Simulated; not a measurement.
# Ti2C: how settings move the results, part 2 of 2

This session on Ti2C sets out to sweep the length of the Broyden history, then see how the mixing preconditioner moves the results.

DFT r2SCAN, scalar-relativistic, plane waves, PAW. The steps go on from the part before.

## (7) What the length of the Broyden history changes

All start from plain superposed atomic densities. The mixer is switched to Broyden's for this series.

```csv
length of the Broyden history,converged,SCF cycles,energy above the lowest (meV/atom),CPU time
1,yes,15,0.00,63 s
3,yes,12,0.00,50 s
5,yes,11,0.00,42 s
16,yes,9,0.00,46 s
```

The times were taken beside other jobs on the same host; read them as orders of magnitude.

Residual dr2 (eV) at cycles 1, 3, 5 and 9:

```csv
length of the Broyden history,1,3,5,9
1,1.6e+01,3.6e-01,4.6e-03,2.5e-05
3,1.6e+01,3.6e-01,3.5e-03,2.8e-06
5,1.6e+01,3.6e-01,3.5e-03,2.6e-06
16,1.6e+01,7.5e-01,2.8e-03,4.2e-08
```

## (8) Mixing preconditioner: kerker

input.yaml

```yaml
crystal:
  lattice:
    - [1.540698181, 0.8895225095, 4.8137698526]
    - [-1.540698181, 0.8895225095, 4.8137698526]
    - [0.0, -1.779045019, 4.8137698526]
  atoms:
    - { symbol: Ti, position: [0.24549783, 0.24549783, 0.24549783] }
    - { symbol: Ti, position: [0.75450217, 0.75450217, 0.75450217] }
    - { symbol: C, position: [0.5, 0.5, 0.5] }
basis:
  ecutwfc: 500
kpoints:
  mp_grid: { grid: [18, 18, 18] }
hamiltonian:
  xc: r2scan
scf:
  occupations: { method: gaussian, width: 0.1 }
  mixing: { preconditioner: kerker }
  max_iter: 120
  lower_state_search: "off"
  initial_density: { chi_scale: 0, normalization: atom }
output:
  forces: true
  stress: true
  eigenvalues: true
```

Launch:

```
dft run input.yaml --threads 1 --pin off --max-ram 2560MiB --backend cpu --events-out ev --progress --plain --runs-dir out
```

The log of the run, shortened:

```text
Warning: RAYON_NUM_THREADS=1 ignored (pool sized by the plan → 1); use --threads N
[...]
Pseudopotentials: kind: paw
Pseudopotential: Ti, paw, valence charge 12, recommended cutoff 500 eV (meta_gga), Ti.paw
Pseudopotential: C, paw, valence charge 4, recommended cutoff 500 eV (meta_gga), C.paw
Functional definition: r2SCAN
[...]
Crystal: 3 atoms, lattice volume = 39.583 Å³
Basis set: ecut = 500 eV, 1013 PW (Γ), FFT grids on a1−a3, a2−a3, a3, exchange–correlation on 96×96×160 points (64 copies of the dense FFT grid, shifted against one another)
Bands: 18, of which v1, the nominal top of the filled ones, is band 14 counted from 1 (13 counted from 0)
Symmetry: 12 space group operations
Space group: R-3m (ITA 166), of the structure as read, at distance tolerance 3.4e-5 Å
k-points: 580 of 5832
[...]
SCF iter   9: F=-5262.642582 eV  HF=-5262.642582 eV  |F-HF|=1.53e-8  |Δ(HF+E_count)|=   4.06e-8  Δρ=8.03e-6  dr2=2.97e-8  dr2_τ=9.22e-10  ethr=3.57e-10  ⟨swp⟩=5.0  Hψ=41722  notcnv=0
[...]
SCF converged after 9 iterations
Free energy (F): -5262.642582 eV
[...]
E sigma→0 (E₀):  -5262.637646 eV
Entropy (-TS):   -0.009870 eV (-3.290 meV/atom)
Fermi energy:    13.400369 eV
[...]
--- Forces (eV/Å), atoms counted from 1 ---
  atom   1  Ti     0.00000000    -0.00000000    -0.08373386
  atom   2  Ti    -0.00000000     0.00000000     0.08373386
  atom   3  C      0.00000000     0.00000000     0.00000000
[...]
--- Stress (GPa, compression-positive) ---
       -0.594490       0.000000       0.000000
        0.000000      -0.594490      -0.000000
        0.000000      -0.000000      -0.312610
  P = ⅓ Tr σ = -0.5005 GPa (-5.005 kbar)
--- Band table (eV; the first three rows and the last of 580) ---
  k-point 0: bands = ["-45.8171", "-45.7134", "-21.3409", "-20.8153", "-20.8153", "-20.7594", "-20.7393", "-20.7393", "1.1030", "8.2354", "10.6128", "10.6128", "10.9699", "13.9478", "13.9478", "14.5170", "15.3907", "15.3907"]
[...]
```

Wall time 54 s (1 thread of Oxide Virtual Turin-like (Zen 5), shared host); peak memory 0.8 GiB.

Result: -1754.2125 eV/atom at zero smearing, pressure -0.50 GPa, largest force 0.084 eV/Å and no gap on the mesh.

## (9) Mixing preconditioner: kerker-dos

Edit input.yaml of step 8 so:

```diff
@@ -17,3 +17,3 @@
   occupations: { method: gaussian, width: 0.1 }
-  mixing: { preconditioner: kerker }
+  mixing: { preconditioner: kerker_dos }
   max_iter: 120
```

Launch:

```
dft run input.yaml --threads 1 --pin off --max-ram 2560MiB --backend cpu --events-out ev --progress --plain --runs-dir out
```

The log of the run, shortened:

```text
Warning: RAYON_NUM_THREADS=1 ignored (pool sized by the plan → 1); use --threads N
[...]
Pseudopotentials: kind: paw
Pseudopotential: Ti, paw, valence charge 12, recommended cutoff 500 eV (meta_gga), Ti.paw
Pseudopotential: C, paw, valence charge 4, recommended cutoff 500 eV (meta_gga), C.paw
Functional definition: r2SCAN
[...]
Crystal: 3 atoms, lattice volume = 39.583 Å³
Basis set: ecut = 500 eV, 1013 PW (Γ), FFT grids on a1−a3, a2−a3, a3, exchange–correlation on 96×96×160 points (64 copies of the dense FFT grid, shifted against one another)
Bands: 18, of which v1, the nominal top of the filled ones, is band 14 counted from 1 (13 counted from 0)
Symmetry: 12 space group operations
Space group: R-3m (ITA 166), of the structure as read, at distance tolerance 3.4e-5 Å
k-points: 580 of 5832
[...]
SCF iter  10: F=-5262.642582 eV  HF=-5262.642582 eV  |F-HF|=1.76e-9  |Δ(HF+E_count)|=   2.22e-9  Δρ=2.90e-6  dr2=2.40e-9  dr2_τ=1.03e-10  ethr=3.57e-10  ⟨swp⟩=4.1  Hψ=31675  notcnv=0
[...]
SCF converged after 10 iterations
Free energy (F): -5262.642582 eV
[...]
E sigma→0 (E₀):  -5262.637646 eV
Entropy (-TS):   -0.009870 eV (-3.290 meV/atom)
Fermi energy:    13.400332 eV
[...]
--- Forces (eV/Å), atoms counted from 1 ---
  atom   1  Ti     0.00000000    -0.00000000    -0.08363609
  atom   2  Ti     0.00000000     0.00000000     0.08363609
  atom   3  C     -0.00000000    -0.00000000     0.00000000
[...]
--- Stress (GPa, compression-positive) ---
       -0.594361       0.000000      -0.000000
        0.000000      -0.594361      -0.000000
        0.000000      -0.000000      -0.312337
  P = ⅓ Tr σ = -0.5004 GPa (-5.004 kbar)
--- Band table (eV; the first three rows and the last of 580) ---
  k-point 0: bands = ["-45.8172", "-45.7135", "-21.3409", "-20.8154", "-20.8154", "-20.7595", "-20.7394", "-20.7394", "1.1030", "8.2354", "10.6128", "10.6128", "10.9699", "13.9478", "13.9478", "14.5170", "15.3906", "15.3906"]
[...]
```

It took 36 s on 1 thread of Oxide Virtual Turin-like (Zen 5), shared host; peak memory 0.8 GiB.

This run gives -1754.2125 eV/atom at zero smearing, pressure -0.50 GPa, largest force 0.084 eV/Å and no gap on the mesh.

## (10) Mixing preconditioner: ldos

Edit input.yaml of step 9 so:

```diff
@@ -17,3 +17,3 @@
   occupations: { method: gaussian, width: 0.1 }
-  mixing: { preconditioner: kerker_dos }
+  mixing: { preconditioner: ldos }
   max_iter: 120
```

Launch:

```
dft run input.yaml --threads 1 --pin off --max-ram 2560MiB --backend cpu --events-out ev --progress --plain --runs-dir out
```

The log of the run, shortened:

```text
Warning: RAYON_NUM_THREADS=1 ignored (pool sized by the plan → 1); use --threads N
[...]
Pseudopotentials: kind: paw
Pseudopotential: Ti, paw, valence charge 12, recommended cutoff 500 eV (meta_gga), Ti.paw
Pseudopotential: C, paw, valence charge 4, recommended cutoff 500 eV (meta_gga), C.paw
Functional definition: r2SCAN
[...]
Crystal: 3 atoms, lattice volume = 39.583 Å³
Basis set: ecut = 500 eV, 1013 PW (Γ), FFT grids on a1−a3, a2−a3, a3, exchange–correlation on 96×96×160 points (64 copies of the dense FFT grid, shifted against one another)
Bands: 18, of which v1, the nominal top of the filled ones, is band 14 counted from 1 (13 counted from 0)
Symmetry: 12 space group operations
Space group: R-3m (ITA 166), of the structure as read, at distance tolerance 3.4e-5 Å
k-points: 580 of 5832
[...]
SCF iter   9: F=-5262.642582 eV  HF=-5262.642582 eV  |F-HF|=7.84e-9  |Δ(HF+E_count)|=   1.01e-7  Δρ=7.28e-6  dr2=1.22e-8  dr2_τ=1.39e-9  ethr=3.57e-10  ⟨swp⟩=5.4  Hψ=48811  notcnv=0
[...]
SCF converged after 9 iterations
Free energy (F): -5262.642582 eV
[...]
E sigma→0 (E₀):  -5262.637646 eV
Entropy (-TS):   -0.009870 eV (-3.290 meV/atom)
Fermi energy:    13.400344 eV
[...]
--- Forces (eV/Å), atoms counted from 1 ---
  atom   1  Ti     0.00000000    -0.00000000    -0.08360079
  atom   2  Ti     0.00000000     0.00000000     0.08360079
  atom   3  C      0.00000000     0.00000000    -0.00000000
[...]
--- Stress (GPa, compression-positive) ---
       -0.594384      -0.000000       0.000000
        0.000000      -0.594384      -0.000000
       -0.000000      -0.000000      -0.312400
  P = ⅓ Tr σ = -0.5004 GPa (-5.004 kbar)
--- Band table (eV; the first three rows and the last of 580) ---
  k-point 0: bands = ["-45.8172", "-45.7135", "-21.3409", "-20.8154", "-20.8154", "-20.7595", "-20.7394", "-20.7394", "1.1030", "8.2354", "10.6128", "10.6128", "10.9699", "13.9478", "13.9478", "14.5170", "15.3906", "15.3906"]
[...]
```

Run time: 47 s. Hardware: 1 thread of Oxide Virtual Turin-like (Zen 5), shared host; peak memory 0.8 GiB.

This run gives -1754.2125 eV/atom at zero smearing, pressure -0.50 GPa, largest force 0.084 eV/Å and no gap on the mesh.

## (11) Mixing preconditioner: local-kerker

Edit input.yaml of step 10 so:

```diff
@@ -17,3 +17,3 @@
   occupations: { method: gaussian, width: 0.1 }
-  mixing: { preconditioner: ldos }
+  mixing: { preconditioner: local_kerker }
   max_iter: 120
```

Launch:

```
dft run input.yaml --threads 1 --pin off --max-ram 2560MiB --backend cpu --events-out ev --progress --plain --runs-dir out
```

The log of the run, shortened:

```text
Warning: RAYON_NUM_THREADS=1 ignored (pool sized by the plan → 1); use --threads N
[...]
Pseudopotentials: kind: paw
Pseudopotential: Ti, paw, valence charge 12, recommended cutoff 500 eV (meta_gga), Ti.paw
Pseudopotential: C, paw, valence charge 4, recommended cutoff 500 eV (meta_gga), C.paw
Functional definition: r2SCAN
[...]
Crystal: 3 atoms, lattice volume = 39.583 Å³
Basis set: ecut = 500 eV, 1013 PW (Γ), FFT grids on a1−a3, a2−a3, a3, exchange–correlation on 96×96×160 points (64 copies of the dense FFT grid, shifted against one another)
Bands: 18, of which v1, the nominal top of the filled ones, is band 14 counted from 1 (13 counted from 0)
Symmetry: 12 space group operations
Space group: R-3m (ITA 166), of the structure as read, at distance tolerance 3.4e-5 Å
k-points: 580 of 5832
[...]
SCF iter   8: F=-5262.642582 eV  HF=-5262.642582 eV  |F-HF|=1.79e-9  |Δ(HF+E_count)|=   1.42e-7  Δρ=5.11e-6  dr2=1.08e-8  dr2_τ=4.29e-10  ethr=3.57e-10  ⟨swp⟩=5.3  Hψ=46234  notcnv=0
[...]
SCF converged after 8 iterations
Free energy (F): -5262.642582 eV
[...]
E sigma→0 (E₀):  -5262.637646 eV
Entropy (-TS):   -0.009871 eV (-3.290 meV/atom)
Fermi energy:    13.400272 eV
[...]
--- Forces (eV/Å), atoms counted from 1 ---
  atom   1  Ti     0.00000000    -0.00000000    -0.08363624
  atom   2  Ti     0.00000000     0.00000000     0.08363624
  atom   3  C      0.00000000     0.00000000    -0.00000000
[...]
--- Stress (GPa, compression-positive) ---
       -0.594378       0.000000       0.000000
        0.000000      -0.594378      -0.000000
        0.000000      -0.000000      -0.312649
  P = ⅓ Tr σ = -0.5005 GPa (-5.005 kbar)
--- Band table (eV; the first three rows and the last of 580) ---
  k-point 0: bands = ["-45.8173", "-45.7136", "-21.3410", "-20.8155", "-20.8155", "-20.7596", "-20.7395", "-20.7395", "1.1030", "8.2354", "10.6127", "10.6127", "10.9698", "13.9477", "13.9477", "14.5169", "15.3905", "15.3905"]
[...]
```

Run time: 45 s. Hardware: 1 thread of Oxide Virtual Turin-like (Zen 5), shared host; peak memory 0.8 GiB.

Read-out: -1754.2125 eV/atom at zero smearing, pressure -0.50 GPa, largest force 0.084 eV/Å and no gap on the mesh.

## (12) What the mixing preconditioner changes

All start from plain superposed atomic densities.

```csv
mixing preconditioner,converged,SCF cycles,energy above the lowest (meV/atom),CPU time
kerker,yes,9,0.00,54 s
kerker-dos,yes,10,0.00,36 s
ldos,yes,9,0.00,47 s
local-kerker,yes,8,0.00,45 s
```

The times were taken beside other jobs on the same host; read them as orders of magnitude.

Residual dr2 (eV) at cycles 1, 3, 5 and 9:

```csv
mixing preconditioner,1,3,5,9
kerker,1.6e+01,2.8e-01,1.9e-03,3.0e-08
kerker-dos,1.6e+01,2.9e-01,2.4e-03,1.2e-07
ldos,1.6e+01,7.4e-01,1.6e-02,1.2e-08
local-kerker,1.6e+01,6.9e-02,1.5e-04,done
```

## (13) Results

This closing draws on all 2 parts.

| quantity | value |
| --- | --- |
| fewest cycles, length of the Broyden history | 9 with 16 |
| fewest cycles, mixing preconditioner | 8 with local-kerker |

What this shows: For the length of the Broyden history, the fewest cycles, 9, come with 16; the most, 15, with 1. All converged runs end on the same energy: here the setting changes the path, not the answer. For the mixing preconditioner, the fewest cycles, 8, come with local-kerker; the most, 10, with kerker-dos.
